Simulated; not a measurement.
# Pm in [Xe] 4f5 6s2: an all-electron calculation

Wanted: eigenvalues, radial structure and energy terms of neutral promethium.

The numbers are computed with a radial shooting solver on a logarithmic mesh, Libxc functionals (Dirac Kohn-Sham, revPBE, spin-unpolarised, spherical densities, point nucleus; open shells fill j = l - 1/2 first), except any that are marked as measured or tabulated.

**1. The system**

- element: promethium (Z = 61)
- charge: 0
- electrons: 61
- configuration: [Xe] 4f5 6s2

**2. The calculation**

Settings of this run:

```text
Z 61
configuration [Xe] 4f5 6s2
relativity Dirac
functional pbe_r,pbe
spin unpolarised
j_filling energy
nucleus point
c 137.035999084
```

Run with:

```bash
python run_ks.py task.json out
```

All runs below come from this command, one after another.

**Question.** What will this run give?

The runs gave:

```
                        quantity                   value
                    total energy     -10027.4559 hartree
exchange-correlation share of it                  2.29 %
                            −T/E                  1.0815
          highest occupied level        4f5/2, -2.220 eV
    most extended occupied level  6s1/2, <r> = 4.41 bohr
 radius at density 0.001 e/bohr³               5.33 bohr
    maxima of the radial density                       4
         ionisation energy, NIST         5.582 (exp.) eV
```

What this shows: 6 principal shells are occupied and 4 maxima appear in the radial density; where shells overlap, one shows as a shoulder or not at all. −T/E is 1.081: with relativity the kinetic term as defined here no longer equals −E. The top level binds by 2.220 eV, 40 % of the NIST ionisation energy of 5.582 eV; the potential of a semilocal functional falls off too fast, so its top eigenvalue is too shallow. Spin polarisation and multiplet splitting are left out.

**Sources of the measured values.**

NIST reports: ionisation energy of Pm 5.58187 eV.

Run time: the run behind this took 0.19 s (wall time) on one thread (processor not recorded).
